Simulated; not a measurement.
**A C(100) slab cut from the Fd-3m phase: a line through a two-coordinate scan**

Computed with an electronic-structure code (DFT PBE, scalar-relativistic, plane waves, PAW, unless a step's input says otherwise).

## (1) The structure to begin with

Symmetry: Pm, No. 6, monoclinic system. Conventional cell: a = 5.051 Å, b = 5.051 Å, c = 18.860 Å, α = 90.00°, β = 90.00°, γ = 90.00°. C (site symmetry 1) has 2 H at 1.04 Å as nearest neighbours. C (site symmetry 1) is surrounded by 4 C at 1.55 Å. Around C (site symmetry m) lie 4 C at 1.49 to 1.57 Å. C (site symmetry m) is surrounded by 4 C at 1.50 to 1.59 Å. Around C (site symmetry m) lie 4 C at 1.49 to 1.59 Å. Around C (site symmetry m) lie 4 C at 1.51 to 1.59 Å.

Coordinates:

```
C H
1.0
     5.05083    0.00000    0.00000
     0.00000    5.05083    0.00000
     0.00000    0.00000   18.85962
C H
28 8
Direct
  0.50000 0.50000 0.24669
  0.50000 0.00000 0.24669
  0.00000 0.50000 0.24669
  0.00000 0.00000 0.24669
  0.75000 0.50000 0.29403
  0.75000 0.00000 0.29403
  0.25000 0.50000 0.29403
  0.25000 0.00000 0.29403
  0.75000 0.75000 0.34137
  0.75000 0.25000 0.34137
  0.25000 0.75000 0.34137
  0.25000 0.25000 0.34137
  0.99737 0.75000 0.39150
  0.99977 0.25000 0.39246
  0.50019 0.75000 0.38336
  0.50159 0.25000 0.38463
  0.99791 0.99484 0.44179
  0.99791 0.50516 0.44179
  0.50043 0.98946 0.42819
  0.50043 0.51054 0.42819
  0.26442 0.98999 0.48363
  0.26442 0.51001 0.48363
  0.73117 0.99719 0.48477
  0.73117 0.50281 0.48477
  0.36592 0.25000 0.49908
  0.35856 0.75000 0.54404
  0.63197 0.25000 0.51742
  0.63269 0.75000 0.52181
  0.50000 0.64230 0.20671
  0.50000 0.35770 0.20671
  0.50000 0.14230 0.20671
  0.50000 0.85770 0.20671
  0.00000 0.35778 0.20665
  0.00000 0.64222 0.20665
  0.00000 0.85778 0.20665
  0.00000 0.14222 0.20665
```

This is the start of the line's first point, built on a substrate relaxed beforehand with the same method.

## (2) Plan of the line

Atoms count from 1 in the order of the input.

Two atoms of the surface dimers are held at set heights.

- height of C25 above its place in the flat dimer: 7 values from −0.431 to 0.417 Å
- height of C26 above its place in the flat dimer: 7 values from −0.431 to 0.417 Å

Relaxed at each point: all atoms of the upper layers, but for the two heights. Points are written as (first, second).

## (3) The run at (−0.431 Å, 0.417 Å)

File input.yaml:

```yaml
crystal:
  lattice:
    - [5.0508284795, 0.0, 0.0]
    - [0.0, 5.0508284795, 0.0]
    - [0.0, 0.0, 18.8596184069]
  atoms:
    - { symbol: C, position: [0.5, 0.5, 0.2466861049] }
    - { symbol: C, position: [0.5, 0.0, 0.2466861049] }
    - { symbol: C, position: [0.0, 0.5, 0.2466861049] }
    - { symbol: C, position: [0.0, 0.0, 0.2466861049] }
    - { symbol: C, position: [0.75, 0.5, 0.294028991] }
    - { symbol: C, position: [0.75, 0.0, 0.294028991] }
    - { symbol: C, position: [0.25, 0.5, 0.294028991] }
    - { symbol: C, position: [0.25, 0.0, 0.294028991] }
    - { symbol: C, position: [0.75, 0.75, 0.3413718772] }
    - { symbol: C, position: [0.75, 0.25, 0.3413718772] }
    - { symbol: C, position: [0.25, 0.75, 0.3413718772] }
    - { symbol: C, position: [0.25, 0.25, 0.3413718772] }
    - { symbol: C, position: [-0.0026313189, 0.75, 0.3914957354] }
    - { symbol: C, position: [-0.0002327979, 0.25, 0.39246009] }
    - { symbol: C, position: [0.5001941471, 0.75, 0.3833649333] }
    - { symbol: C, position: [0.5015946587, 0.25, 0.3846314792] }
    - { symbol: C, position: [-0.0020862085, -0.005164075, 0.4417883927] }
    - { symbol: C, position: [-0.0020862085, 0.5051640749, 0.4417883927] }
    - { symbol: C, position: [0.5004298373, -0.0105351393, 0.428193175] }
    - { symbol: C, position: [0.5004298373, 0.5105351392, 0.428193175] }
    - { symbol: C, position: [0.2644171354, -0.0100062611, 0.483632784] }
    - { symbol: C, position: [0.2644171354, 0.5100062611, 0.483632784] }
    - { symbol: C, position: [0.73116802, -0.0028146224, 0.4847722512] }
    - { symbol: C, position: [0.73116802, 0.5028146224, 0.4847722512] }
    - { symbol: C, position: [0.3659162753, 0.25, 0.4990809038] }
    - { symbol: C, position: [0.3585596903, 0.75, 0.544044698] }
    - { symbol: C, position: [0.6319689183, 0.25, 0.51742323] }
    - { symbol: C, position: [0.6326881949, 0.75, 0.5218108534] }
    - { symbol: H, position: [0.5, 0.642297379, 0.2067119476] }
    - { symbol: H, position: [0.5, 0.357702621, 0.2067119476] }
    - { symbol: H, position: [0.5, 0.142297379, 0.2067119476] }
    - { symbol: H, position: [0.5, -0.142297379, 0.2067119476] }
    - { symbol: H, position: [0.0, 0.3577812996, 0.2066501452] }
    - { symbol: H, position: [0.0, 0.6422187004, 0.2066501452] }
    - { symbol: H, position: [0.0, -0.1422187004, 0.2066501452] }
    - { symbol: H, position: [0.0, 0.1422187004, 0.2066501452] }
basis:
  ecutwfc: 420
kpoints:
  mp_grid: { grid: [5, 5, 1] }
hamiltonian:
  xc: pbe
scf:
  occupations: { method: gaussian, width: 0.05 }
output:
  forces: true
  eigenvalues: true
relax:
  adjacent_minimum: "off"
  f_tol: 0.03
  max_steps: 30
  constraints:
    - { sites: [0, 1, 2, 3, 4, 5, 6, 7, 8, 9, 10, 11, 28, 29, 30, 31, 32, 33, 34, 35] }
    - { sites: [24, 25], fix: z }
efield:
  axis: 3
  dipole_correction: true
  ramp_width: 0.04
```

Launch:

```console
> dft run input.yaml --threads 4 --pin off --max-ram 12288MiB --backend cpu --events-out ev --progress --plain --runs-dir out
```

Q: Estimate wall time and peak memory on 4 threads of AMD EPYC 9R45 (Zen 5), shared host.

About 19 s, with a peak of 1.3 GiB.
